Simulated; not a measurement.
# Sr: substituted relatives

The structure type of Sr is kept and its elements are changed: Sr → Mg; Sr → Co. Wanted are volume, gap and formation energy of each.

Computed with an electronic-structure code (DFT PBEsol, scalar-relativistic, plane waves, PAW, unless a step's input says otherwise).

1 further run of the same task is left out (set aside as unsound or not needed). Runs told in other sessions of the task aren't counted.

**Experimental background.**

Magnesium, hexagonal close-packed (P6₃/mmc)

Q: What is the spacing of the hexagonal planes?
A: STEM fringes in the Mg layers of a Mg/Co multilayer give c/2 = 0.26 ± 0.01 nm, matching bulk Mg [3]. This agrees with the hexagonal close-packed structure but is too coarse to test a computed c.

Q: How stiff is it?
A: Nanoindentation of a diamond-polished polycrystal gives a Young modulus of 38 ± 2 GPa [2], below the usual 45 GPa or so.

Q: How well does it conduct?
A: At room temperature, a film on glass has a resistivity of 5.69 ± 0.06 μΩ cm, above the usual 4.4 μΩ cm or so, probably because of surface oxide or impurities [1]. Phonons and defects supply all of this, so a static, perfect crystal would show none.

Q: What do core-level spectra show?
A: XPS of an argon-sputtered film puts Mg 2p at 48.7 eV [6], a doubtful value about 1 eV below the usual one. In ball-milled Mg(B₃H₈)₂–MgH₂, a small, broad X-ray absorption peak near 1300 eV is assigned to metallic Mg at the surface [5].

Q: How does its deposition compare with sodium's?
A: In tetrahydrofuran, cyclic voltammetry places Mg deposition 0.57 V above that of Na [4], which is not a difference of standard potentials.

Sources

[1] "The highly tunable Mg-Ni-H switchable mirror system" (2005, arXiv:cond-mat/0503147)
[2] "Enhancing Magnesium Bioactivity for Biomedical Applications: Effects of Laser Texturing and Sandblasting on Surface Properties" (2024, doi:10.3390/ma17204978)
[3] "Investigation of the thermal stability of Mg/Co periodic multilayers for EUV applications" (2011, arXiv:1112.1292)
[4] "Magnesium-Sodium Hybrid Battery With High Voltage, Capacity and Cyclability" (2018, doi:10.3389/fchem.2018.00611)
[5] "Thermal Conversion of Unsolvated Mg(B3H8)2 to BH4– in the Presence of MgH2" (2021, doi:10.1021/acsaem.1c00159)
[6] "Destabilized Passivation Layer on Magnesium-Based Intermetallics as Potential Anode Active Materials for Magnesium Ion Batteries" (2019, doi:10.3389/fchem.2019.00007)

Compared below:

“Thermoelastic equation of state and melting of Mg metal at high pressure and high temperature”, 2019, arxiv:1909.00645 quotes, for a powder of Mg at 300 K: lattice constant a 3.209 ± 0.002 Å; lattice constant c 5.211 ± 0.003 Å.

The runs below are set against these values where they give the same quantity.

### 1 The system as given

It takes space group P6_3/mmc (No. 194, hexagonal). Conventional cell: a = 4.195 Å, b = 4.195 Å, c = 6.879 Å, α = 90.00°, β = 90.00°, γ = 120.00°. Sr (site symmetry -6m2) has 12 Sr at 4.19 to 4.21 Å in its first shell of neighbours.

Structure file:

```cif
data_structure
_symmetry_space_group_name_H-M 'P 1'
_symmetry_Int_Tables_number 1
_cell_length_a 4.1945
_cell_length_b 4.1945
_cell_length_c 6.8785
_cell_angle_alpha 90.000
_cell_angle_beta 90.000
_cell_angle_gamma 120.000
_cell_volume 104.81
loop_
_atom_site_label
_atom_site_type_symbol
_atom_site_fract_x
_atom_site_fract_y
_atom_site_fract_z
_atom_site_occupancy
Sr1 Sr 0.33333 0.66667 0.25000 1
Sr2 Sr 0.66667 0.33333 0.75000 1
```

This cell was relaxed beforehand with the same method: volume 52.40 Å³/atom, gap on the mesh none (metal).

### 2 Sr → Mg: the starting cell

Mg starts from the relaxed positions of Sr, with all lengths scaled by 0.798, a guess from tabulated radii.

### 3 Quick check of gap, pressure and forces (Mg)

Contents of input.yaml:

```yaml
crystal:
  lattice:
    - [3.3483618756, 0.0, 0.0]
    - [-1.6741809378, 2.8997664453, 0.0]
    - [0.0, 0.0, 5.4909016126]
  atoms:
    - { symbol: Mg, position: [0.3333333333, 0.6666666667, 0.25] }
    - { symbol: Mg, position: [0.6666666667, 0.3333333333, 0.75] }
basis:
  ecutwfc: 420
kpoints:
  mp_grid: { grid: [6, 6, 4] }
hamiltonian:
  xc: pbesol
scf:
  occupations: { method: gaussian, width: 0.1 }
output:
  forces: true
  stress: true
  eigenvalues: true
```

The run is started by

```bash
$ dft run input.yaml --threads 1 --pin off --max-ram 2560MiB --backend cpu --events-out ev --progress --plain --runs-dir out
```

The log of the run, cut to the lines that bear on the results:

```text
[...]
SCF converged after 6 iterations
Free energy (F): -3823.904632 eV
[...]
E sigma→0 (E₀):  -3823.900608 eV
Entropy (-TS):   -0.008049 eV (-4.024 meV/atom)
Fermi energy:    4.400157 eV
[...]
--- Forces (eV/Å), atoms counted from 1 ---
  atom   1  Mg     0.00000000     0.00000000     0.00000000
  atom   2  Mg     0.00000000    -0.00000000    -0.00000000
[...]
--- Stress (GPa, compression-positive) ---
       -4.382247       0.000000       0.000000
        0.000000      -4.382247       0.000000
        0.000000       0.000000      -4.867899
  P = ⅓ Tr σ = -4.5441 GPa (-45.441 kbar)
--- Band table (eV; the first three rows and the last of 21) ---
  k-point 0: bands = ["-71.4323", "-71.4310", "-38.3808", "-38.3661", "-38.3661", "-38.3635", "-38.3635", "-38.3635", "-1.8489", "2.9797", "3.1239", "14.5044", "14.5044", "14.6493"]
[...]
```

Run time: 1.7 s. Hardware: 1 thread of AMD EPYC, shared host; peak memory 0.3 GiB.

From the probe: pressure -4.5 GPa, largest force 0.00 eV/Å, gap on this mesh none (metal). By this gap the next run takes a mesh of 12×12×8.

### 4 The relaxation (Mg)

input.yaml, as its differences from that of step 3:

```diff
@@ -11,3 +11,3 @@
 kpoints:
-  mp_grid: { grid: [6, 6, 4] }
+  mp_grid: { grid: [12, 12, 8] }
 hamiltonian:
@@ -20 +20,6 @@
   eigenvalues: true
+relax:
+  adjacent_minimum: "off"
+  f_tol: 0.01
+  max_steps: 60
+  cell: { stress_tol: 0.1 }
```

The run is started by

```bash
$ dft run input.yaml --threads 1 --pin off --max-ram 2560MiB --backend cpu --events-out ev --progress --plain --runs-dir out
```

The log of the run:

```text
Warning: RAYON_NUM_THREADS=1 ignored (pool sized by the plan → 1); use --threads N
Engine: dft, x86_64-unknown-linux-gnu
Pseudopotentials: kind: paw
Pseudopotential: Mg, paw, valence charge 10, recommended cutoff 420 eV (normal), Mg.paw
Functional definition: PBEsol
  exchange = pbesol_x
  correlation = pbesol_c
Crystal: 2 atoms, lattice volume = 53.314 Å³
Basis set: ecut = 420 eV, 1063 PW (Γ), exchange–correlation on 48×48×80 points (8 copies of the dense FFT grid, shifted against one another)
Bands: 14, of which v1, the nominal top of the filled ones, is band 10 counted from 1 (9 counted from 0)
Symmetry: 24 space group operations
Space group: P63/mmc (ITA 194), of the structure as read, at distance tolerance 3.8e-5 Å
k-points: 95 of 1152
Non-local potential: Mg, projectors of the file, l = 0: 3, l = 1: 2, l = 2: 1
PAW form: soft (Blöchl's): semilocal exchange-correlation on the pseudo side does not see the compensation charge
PAW frozen core: Mg, regenerated for the run's functional, and the local potential with it (the file was generated under x = pbe(κ = 0.804, μ = 0.2195149727645171), c = pbe(β = 0.06672455060314922))
PAW one-centre angular grid: Mg, 110 points (default); XC on 64 Gauss nodes
Initial density: superposition of atomic densities (neutral atoms: chi_scale 0, normalization atom), corrected by the library's trained network
Initial wavefunctions: pseudopotential atomic-orbital guess
Functional: x = pbesol(κ = 0.804, μ = 0.12345679012345678), c = pbesol(β = 0.046)
SCF iter   1: F=—  HF=-3823.965185 eV  |F-HF|=—  |Δ(HF+E_count)|=         —  Δρ=1.48e-3  dr2=6.69e-4  ethr=1.77e-3  ⟨swp⟩=5.0  Hψ=6693  notcnv=0
preconditioner: auto → Kerker (q_TF=auto, 2.317 Å⁻¹)  [metal: Δε(μ)=0.032 eV  Ē_g=6.305 eV  σ=0.100 eV  W_gap=0.18  n_scr=10 (ndim 8)  ℏωp=10.2 eV  f_vac=0.000  D(μ)=1.27/eV (n_scr^D=2)]
SCF iter   2: F=—  HF=-3823.964117 eV  |F-HF|=—  |Δ(HF+E_count)|=   1.07e-3  Δρ=8.26e-4  dr2=2.53e-4  ethr=3.35e-6  ⟨swp⟩=2.7  Hψ=3087  notcnv=0
SCF iter   3: F=—  HF=-3823.964036 eV  |F-HF|=—  |Δ(HF+E_count)|=   8.13e-5  Δρ=2.62e-4  dr2=3.09e-5  ethr=1.27e-6  ⟨swp⟩=2.0  Hψ=2133  notcnv=0
SCF iter   4: F=—  HF=-3823.964051 eV  |F-HF|=—  |Δ(HF+E_count)|=   1.46e-5  Δρ=4.63e-4  dr2=3.33e-5  ethr=1.55e-7  ⟨swp⟩=2.0  Hψ=2289  notcnv=0
SCF iter   5: F=—  HF=-3823.963997 eV  |F-HF|=—  |Δ(HF+E_count)|=   5.36e-5  Δρ=6.59e-5  dr2=6.41e-7  ethr=1.55e-7  ⟨swp⟩=2.0  Hψ=2155  notcnv=0
SCF iter   6: F=-3823.963996 eV  HF=-3823.963996 eV  |F-HF|=8.48e-9  |Δ(HF+E_count)|=   9.24e-7  Δρ=5.16e-6  dr2=8.87e-9  ethr=5.00e-10  ⟨swp⟩=3.0  Hψ=5042  notcnv=0
SCF 1 converged in 6 iterations: F = -3823.963996 eV  dr2 = 8.87e-9
relax step   1: F+E_penalty+E_count = -3823.96399616 eV  Δ(F+E_penalty+E_count) = +0.000e0 eV  max|allowed force component| = 6.708e-17 eV/Å  Δτ_max = 0.0000 Å  P = -4.504 GPa  Ω = 53.314 Å³  (6 SCF iters, dr2 threshold 1.00e-7 eV, accepted)
Crystal: 2 atoms, lattice volume = 47.812 Å³
Basis set: ecut = 420 eV, 941 PW (Γ), exchange–correlation on 48×48×80 points (8 copies of the dense FFT grid, shifted against one another)
Initial density: handed on by an earlier stage of this run
Initial wavefunctions: those handed on with the density
iter 1 solved again at ethr=1.68e-6 eV; its pass at ethr=3.10e-3 eV (dr2=3.36e-4 eV) is discarded
SCF iter   1: F=—  HF=-3824.082797 eV  |F-HF|=—  |Δ(HF+E_count)|=         —  Δρ=7.89e-4  dr2=3.41e-4  ethr=1.68e-6  ⟨swp⟩=2.1  Hψ=10590  notcnv=0
preconditioner: auto → none  [metal: Δε(μ)=0.029 eV  Ē_g=6.739 eV  σ=0.100 eV  W_gap=0.16  n_scr=8 (ndim 8)  ℏωp=10.7 eV  f_vac=0.000  D(μ)=1.03/eV (n_scr^D=2)]
SCF iter   2: F=—  HF=-3824.082475 eV  |F-HF|=—  |Δ(HF+E_count)|=   3.22e-4  Δρ=4.01e-4  dr2=7.89e-5  ethr=1.68e-6  ⟨swp⟩=1.0  Hψ=1330  notcnv=0
SCF iter   3: F=—  HF=-3824.082384 eV  |F-HF|=—  |Δ(HF+E_count)|=   9.10e-5  Δρ=2.30e-5  dr2=1.07e-7  ethr=1.00e-9  ⟨swp⟩=4.6  Hψ=7269  notcnv=0
SCF iter   4: F=-3824.082384 eV  HF=-3824.082384 eV  |F-HF|=8.76e-10  |Δ(HF+E_count)|=   3.18e-7  Δρ=3.02e-6  dr2=3.91e-9  ethr=5.33e-10  ⟨swp⟩=4.6  Hψ=5290  notcnv=0
SCF 2 converged in 4 iterations: F = -3824.082384 eV  dr2 = 3.91e-9
relax step   2: F+E_penalty+E_count = -3824.08238390 eV  Δ(F+E_penalty+E_count) = -1.184e-1 eV  max|allowed force component| = 3.469e-17 eV/Å  Δτ_max = 0.0000 Å  P = -2.024 GPa  Ω = 47.812 Å³  energy of the carried Pulay correction = +8.390e-5 eV  (4 SCF iters, dr2 threshold 2.00e-7 eV, accepted)
Crystal: 2 atoms, lattice volume = 44.000 Å³
Basis set: ecut = 420 eV, 857 PW (Γ), exchange–correlation on 48×48×80 points (8 copies of the dense FFT grid, shifted against one another)
iter 1 solved again at ethr=1.56e-6 eV; its pass at ethr=3.10e-3 eV (dr2=3.12e-4 eV) is discarded
SCF iter   1: F=—  HF=-3824.100607 eV  |F-HF|=—  |Δ(HF+E_count)|=         —  Δρ=7.86e-4  dr2=3.18e-4  ethr=1.56e-6  ⟨swp⟩=2.4  Hψ=10380  notcnv=0
preconditioner: auto → none  [metal: Δε(μ)=0.015 eV  Ē_g=7.079 eV  σ=0.100 eV  W_gap=0.08  n_scr=8 (ndim 8)  ℏωp=11.2 eV  f_vac=0.000  D(μ)=0.78/eV (n_scr^D=2)]
SCF iter   2: F=—  HF=-3824.100340 eV  |F-HF|=—  |Δ(HF+E_count)|=   2.67e-4  Δρ=3.79e-4  dr2=6.77e-5  ethr=1.56e-6  ⟨swp⟩=1.0  Hψ=1330  notcnv=0
SCF iter   3: F=—  HF=-3824.100275 eV  |F-HF|=—  |Δ(HF+E_count)|=   6.52e-5  Δρ=1.20e-5  dr2=2.89e-8  ethr=1.00e-9  ⟨swp⟩=4.7  Hψ=7266  notcnv=0
SCF iter   4: F=-3824.100275 eV  HF=-3824.100275 eV  |F-HF|=1.10e-9  |Δ(HF+E_count)|=   1.38e-7  Δρ=2.73e-6  dr2=1.77e-9  ethr=1.45e-10  ⟨swp⟩=4.0  Hψ=3844  notcnv=0
SCF 3 converged in 4 iterations: F = -3824.100275 eV  dr2 = 1.77e-9
relax step   3: F+E_penalty+E_count = -3824.10027513 eV  Δ(F+E_penalty+E_count) = -1.789e-2 eV  max|allowed force component| = 1.180e-16 eV/Å  Δτ_max = 0.0000 Å  P = +0.877 GPa  Ω = 44.000 Å³  energy of the carried Pulay correction = +1.473e-4 eV  (4 SCF iters, dr2 threshold 2.00e-7 eV, accepted)
Crystal: 2 atoms, lattice volume = 45.026 Å³
Basis set: ecut = 420 eV, 881 PW (Γ), exchange–correlation on 48×48×80 points (8 copies of the dense FFT grid, shifted against one another)
iter 1 solved again at ethr=1.21e-7 eV; its pass at ethr=3.10e-3 eV (dr2=2.42e-5 eV) is discarded
SCF iter   1: F=—  HF=-3824.103011 eV  |F-HF|=—  |Δ(HF+E_count)|=         —  Δρ=2.12e-4  dr2=2.35e-5  ethr=1.21e-7  ⟨swp⟩=2.8  Hψ=10394  notcnv=0
preconditioner: auto → none  [metal: Δε(μ)=0.033 eV  Ē_g=6.981 eV  σ=0.100 eV  W_gap=0.18  n_scr=8 (ndim 8)  ℏωp=11.1 eV  f_vac=0.000  D(μ)=0.80/eV (n_scr^D=2)]
SCF iter   2: F=—  HF=-3824.102998 eV  |F-HF|=—  |Δ(HF+E_count)|=   1.30e-5  Δρ=1.01e-4  dr2=5.04e-6  ethr=1.17e-7  ⟨swp⟩=1.0  Hψ=1331  notcnv=0
SCF iter   3: F=-3824.102992 eV  HF=-3824.102992 eV  |F-HF|=2.47e-9  |Δ(HF+E_count)|=   6.28e-6  Δρ=1.61e-6  dr2=8.87e-10  ethr=1.00e-9  ⟨swp⟩=3.9  Hψ=6311  notcnv=0
SCF 4 converged in 3 iterations: F = -3824.102992 eV  dr2 = 8.87e-10
relax step   4: F+E_penalty+E_count = -3824.10299181 eV  Δ(F+E_penalty+E_count) = -2.717e-3 eV  max|allowed force component| = 4.395e-17 eV/Å  Δτ_max = 0.0000 Å  P = -0.027 GPa  Ω = 45.026 Å³  energy of the carried Pulay correction = +1.296e-4 eV  (3 SCF iters, dr2 threshold 2.00e-7 eV, accepted)
Basis set: ecut = 420 eV, 881 PW (Γ), exchange–correlation on 48×48×72 points (8 copies of the dense FFT grid, shifted against one another)
Initial wavefunctions: pseudopotential atomic-orbital guess (no wavefunctions were taken with the density)
iter 1 solved again at ethr=2.68e-8 eV; its pass at ethr=3.10e-3 eV (dr2=5.36e-6 eV) is discarded
SCF iter   1: F=—  HF=-3824.102850 eV  |F-HF|=—  |Δ(HF+E_count)|=         —  Δρ=4.56e-5  dr2=1.17e-7  ethr=2.68e-8  ⟨swp⟩=3.5  Hψ=10506  notcnv=0
preconditioner: auto → none  [metal: Δε(μ)=0.032 eV  Ē_g=6.981 eV  σ=0.100 eV  W_gap=0.18  n_scr=8 (ndim 8)  ℏωp=11.1 eV  f_vac=0.000  D(μ)=0.80/eV (n_scr^D=2)]
SCF iter   2: F=—  HF=-3824.102836 eV  |F-HF|=—  |Δ(HF+E_count)|=   1.46e-5  Δρ=2.08e-5  dr2=2.28e-8  ethr=5.85e-10  ⟨swp⟩=2.0  Hψ=2149  notcnv=0
SCF iter   3: F=—  HF=-3824.102836 eV  |F-HF|=—  |Δ(HF+E_count)|=   9.25e-8  Δρ=3.36e-6  dr2=6.76e-10  ethr=1.14e-10  ⟨swp⟩=2.0  Hψ=2141  notcnv=0
SCF iter   4: F=-3824.102836 eV  HF=-3824.102836 eV  |F-HF|=8.19e-12  |Δ(HF+E_count)|=   3.47e-9  Δρ=1.55e-7  dr2=5.32e-12  ethr=1.00e-12  ⟨swp⟩=5.1  Hψ=5028  notcnv=0
SCF 5 converged in 4 iterations: F = -3824.102836 eV  dr2 = 5.32e-12
relax step   5: F+E_penalty+E_count = -3824.10283579 eV  Δ(F+E_penalty+E_count) = +1.560e-4 eV  max|allowed force component| = 3.932e-17 eV/Å  Δτ_max = 0.0000 Å  P = -0.026 GPa  Ω = 45.026 Å³  stress off target by 4.38e-2 GPa  SCF on the basis re-selected at this cell (its energy is not comparable with the rows above)  (4 SCF iters)
basis re-selected at this cell: Δ(F+E_penalty+E_count) = +1.560e-4 eV, ΔP = +0.001 GPa vs the last step (what re-selecting the basis moved, of the pressure what is left beyond the Pulay correction that the steps carried, after the strain that the cell walked since its last selection, with what the two solves' SCF thresholds leave and, on support functions, any second-order correction that the steps lacked; it is no measure of the basis error at this ecutwfc). The dense FFT grid was sized anew with the basis: this SCF ran on 24×24×36 points, the steps before it on 24×24×40, so part of this shift can come from that change (see relax.cell in the input reference). This SCF's stress stands 4.38e-2 GPa from its target on what of the cell is left free (relax.cell.stress_tol is 1.00e-1 GPa) and its largest allowed force component is 3.93e-17 eV/Å (relax.f_tol is 1.00e-2 eV/Å): within both
SCF converged after 4 iterations
Free energy (F): -3824.102836 eV
Harris-Foulkes:  -3824.102836 eV  (|F-HF|=8.19e-12)
Internal energy: -3824.098840 eV  (E = F + TS)
E sigma→0 (E₀):  -3824.100838 eV
Entropy (-TS):   -0.003996 eV (-1.998 meV/atom)
Fermi energy:    5.696769 eV
--- Per-component energies (eV) ---
  E_band       = -708.973998
  E_kinetic    = 149.953192
  E_local      = -3225.665920  (includes V_loc(G=0)·N_el)
  E_nonlocal   = 192.700710
  E_hartree    = 1150.392603
  E_xc         = -56.363554
  E_vxc        = -73.076883  (∫ρ·V_xc dr)
  E_paw        = -562.502394  (= ΣΔE_a)
  E_vpaw       = -53.670291  (= ΣTr[D̂ρ^β])
  E_aug_tail   = -0.000005  (compensation charges beyond the density's cutoff)
  E_ewald      = -1472.731197
  E_core_change = 0.117725  (= ΣΔE_core)
  E_smearing   = -0.003996  (= −TS)
  E_closure    = -0.000000  (closes the sum)
  Σ components = -3824.102836   (vs F -3824.102836, Δ=0.00e0)
--- Forces (eV/Å), atoms counted from 1 ---
  atom   1  Mg    -0.00000000     0.00000000     0.00000000
  atom   2  Mg     0.00000000    -0.00000000    -0.00000000
  max |Σ_I F_I| component: 9.25e-18 eV/Å
--- Stress (GPa, compression-positive) ---
       -0.043804       0.000000       0.000000
       -0.000000      -0.043804       0.000000
        0.000000       0.000000       0.008414
  P = ⅓ Tr σ = -0.0264 GPa (-0.264 kbar)
--- Band table (eV; the first three rows and the last of 95) ---
  k-point 0: bands = ["-69.8568", "-69.8532", "-36.8182", "-36.7858", "-36.7858", "-36.7805", "-36.7799", "-36.7799", "-1.2459", "4.1538", "4.7005", "16.6203", "16.6203", "16.7253"]
  k-point 1: bands = ["-69.8566", "-69.8533", "-36.8167", "-36.7856", "-36.7856", "-36.7820", "-36.7801", "-36.7801", "-1.1547", "3.1000", "5.9103", "16.6924", "16.6924", "16.7867"]
  k-point 2: bands = ["-69.8562", "-69.8537", "-36.8127", "-36.7861", "-36.7850", "-36.7850", "-36.7808", "-36.7808", "-0.8817", "1.9736", "7.5045", "15.2181", "16.9007", "16.9007"]
  k-point 94: bands = ["-69.8528", "-69.8528", "-36.8091", "-36.8091", "-36.7999", "-36.7999", "-36.7869", "-36.7869", "5.9218", "5.9218", "6.4077", "6.4077", "7.3002", "7.3002"]
--- Relaxed structure (4 steps of the walk, 4 accepted, 1 SCFs on fresh bases) ---
  F+E_penalty+E_count = -3824.10283579 eV   max|allowed force component| = 3.932e-17 eV/Å   (the final SCF, on the basis selected at the relaxed cell)
  cell:  # Å, volume = 45.0260 Å³
    - [3.195121684704542, -2.8556738206090255e-35, -4.569078112974441e-34]
    - [-1.597560842352271, 2.7670565471366664, -6.345637191590004e-18]
    - [-7.492726088417028e-34, -1.2015888225947663e-17, 5.092819679571812]
  atoms:
    - { symbol: Mg, position: [0.33333333333333337, 0.6666666666666667, 0.25] }
    - { symbol: Mg, position: [0.6666666666666666, 0.33333333333333337, 0.7500000000000001] }
```

It took 33 s on 1 thread of AMD EPYC, shared host; peak memory 0.39 GiB.

Relaxation path:

| step | E - E(step 1) (eV/cell) | largest force component (eV/Å) | pressure (GPa) | volume (Å³) |
| --- | --- | --- | --- | --- |
| 1 | 0.0000 | 0.0000 | -4.50 | 53.31 |
| 2 | -0.1184 | 0.0000 | -2.02 | 47.81 |
| 3 | -0.1363 | 0.0000 | 0.88 | 44.00 |
| 4 | -0.1390 | 0.0000 | -0.03 | 45.03 |
| 5 | -0.1388 | 0.0000 | -0.03 | 45.03 |

Step 1 is the start. Step 5 repeats the geometry before it on a plane-wave basis chosen anew for that cell, so its energy need not be comparable with the rows above.

|  | before | after | change |
| --- | --- | --- | --- |
| a (Å) | 3.348 | 3.195 | -4.6 % |
| b (Å) | 3.348 | 3.195 | -4.6 % |
| c (Å) | 5.491 | 5.093 | -7.2 % |
| volume (Å³/atom) | 26.66 | 22.51 | -15.5 % |
| shortest distance (Å) | 3.348 | 3.144 | -6.1 % |
| space group (0.01 Å) | P6_3/mmc | P6_3/mmc | same |

The run keeps the 24 symmetry operations of the start, so it could not have lowered the symmetry.

### 5 Relaxing again on a mesh for the new cell (Mg)

input.yaml, as its differences from that of step 4:

```diff
@@ -2,5 +2,5 @@
   lattice:
-    - [3.3483618756, 0.0, 0.0]
-    - [-1.6741809378, 2.8997664453, 0.0]
-    - [0.0, 0.0, 5.4909016126]
+    - [3.1951216847, 0.0, 0.0]
+    - [-1.5975608424, 2.7670565471, 0.0]
+    - [0.0, 0.0, 5.0928196796]
   atoms:
@@ -11,3 +11,3 @@
 kpoints:
-  mp_grid: { grid: [12, 12, 8] }
+  mp_grid: { grid: [18, 18, 8] }
 hamiltonian:
```

The run is started by

```bash
$ dft run input.yaml --threads 1 --pin off --max-ram 2560MiB --backend cpu --events-out ev --progress --plain --runs-dir out
```

The log of the run, cut to the lines that bear on the results:

```text
Warning: RAYON_NUM_THREADS=1 ignored (pool sized by the plan → 1); use --threads N
[...]
[... 3 set-up lines as earlier in the session ...]
[...]
Crystal: 2 atoms, lattice volume = 45.026 Å³
Basis set: ecut = 420 eV, 881 PW (Γ), exchange–correlation on 48×48×72 points (8 copies of the dense FFT grid, shifted against one another)
[...]
  cell:  # Å, volume = 45.0093 Å³
    - [3.1907948436882587, 2.882836310660437e-11, 5.839823146390295e-20]
    - [-1.5953974218690956, 2.763309392884015, -2.9199115732410206e-20]
    - [9.308304715877663e-20, -3.308456678534666e-33, 5.10474689281631]
  atoms:
    - { symbol: Mg, position: [0.3333333333333334, 0.6666666666666667, 0.25000000000000006] }
    - { symbol: Mg, position: [0.6666666666666667, 0.3333333333333333, 0.7500000000000001] }
```

It took 32 s on 1 thread of AMD EPYC, shared host; peak memory 0.42 GiB.

Step by step:

```
step  E - E(step 1) (eV/cell)  largest force component (eV/Å)  pressure (GPa)  volume (Å³)
   1                   0.0000                          0.0000           -0.01        45.03
   2                  -0.0002                          0.0000            0.00        45.01
   3                  -0.0002                          0.0000            0.00        45.01
```

Step 1 is the start. Step 3 repeats the geometry before it on a plane-wave basis chosen anew for that cell, so its energy need not be comparable with the rows above.

|  | before | after | change |
| --- | --- | --- | --- |
| a (Å) | 3.195 | 3.191 | -0.1 % |
| b (Å) | 3.195 | 3.191 | -0.1 % |
| c (Å) | 5.093 | 5.105 | +0.2 % |
| volume (Å³/atom) | 22.51 | 22.50 | 0.0 % |
| shortest distance (Å) | 3.144 | 3.148 | +0.1 % |
| space group (0.01 Å) | P6_3/mmc | P6_3/mmc | same |

The run keeps the 24 symmetry operations of the start, so it could not have lowered the symmetry.

### 6 The substitution Sr → Co

The start of Co: fractional positions of relaxed Sr, cell scaled by 0.740, a guess from tabulated radii. Atoms that may carry a moment start with parallel spins.

(Continued in part 2 of 3.)
